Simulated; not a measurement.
Write the native input for the program that does the following.

| Property | Result |
| --- | --- |
| Task | band structure |
| Functional | PBE |
| Potentials or basis | all-electron LAPW, scalar-relativistic |
| Cutoff | 176 eV (chosen from the basis error) |
| Basis error allowed | 0.002 eV/atom |
| k mesh | 6 × 6 × 6 |
| Occupations | fermi-dirac, width 0.05 eV |
| Spin | no spin polarisation |

The system is In3Cu.

```
In Cu
1.0
     4.48277    0.00000    0.00000
     0.00000    4.48277    0.00000
     0.00000    0.00000    4.48277
In Cu
3 1
Direct
  0.50000 0.50000 0.00000
  0.50000 0.00000 0.50000
  0.00000 0.50000 0.50000
  0.00000 0.00000 0.00000
```

The cell comes from a database or a generator and needn't be the stable form of this composition.

The input as run:

input.yaml

```yaml
crystal:
  lattice:
    - [4.482767, 0.0, 0.0]
    - [0.0, 4.482767, 0.0]
    - [0.0, 0.0, 4.482767]
  atoms:
    - { symbol: In, position: [0.5, 0.5, 0.0] }
    - { symbol: In, position: [0.5, 0.0, 0.5] }
    - { symbol: In, position: [0.0, 0.5, 0.5] }
    - { symbol: Cu, position: [0.0, 0.0, 0.0] }
kpoints:
  mp_grid: { grid: [6, 6, 6] }
  band_path:
    path:
      - [0.0, 0.0, 0.0]
      - [0.0, 0.5, 0.0]
      - [0.5, 0.5, 0.0]
      - [0.0, 0.0, 0.0]
      - [0.5, 0.5, 0.5]
      - [0.0, 0.5, 0.0]
    npoints: 8
scf:
  occupations: { method: fermi_dirac, width: 0.05 }
hamiltonian:
  xc: pbe
  pseudopotentials: { kind: all_electron, lapw: { basis_error: 0.002 } }
output:
  forces: true
  stress: true
  eigenvalues: true
```

Potentials or basis: all-electron LAPW, scalar-relativistic.

Run with:

```bash
$ dft run input.yaml --threads 2 --pin off --max-ram 8192MiB --backend cpu --events-out ev --progress --plain --runs-dir out
```

Results of the run:

```yaml
Pressure: 0.6 GPa
Band_gap_along_the_path: none (metal or under the smearing width)
```

Caveat: spin-orbit coupling is left out, which moves the levels of the heavy elements.

Wall time 15 s on 2 threads of Arm Neoverse V2, on a shared host, peak memory 0.38 GiB.
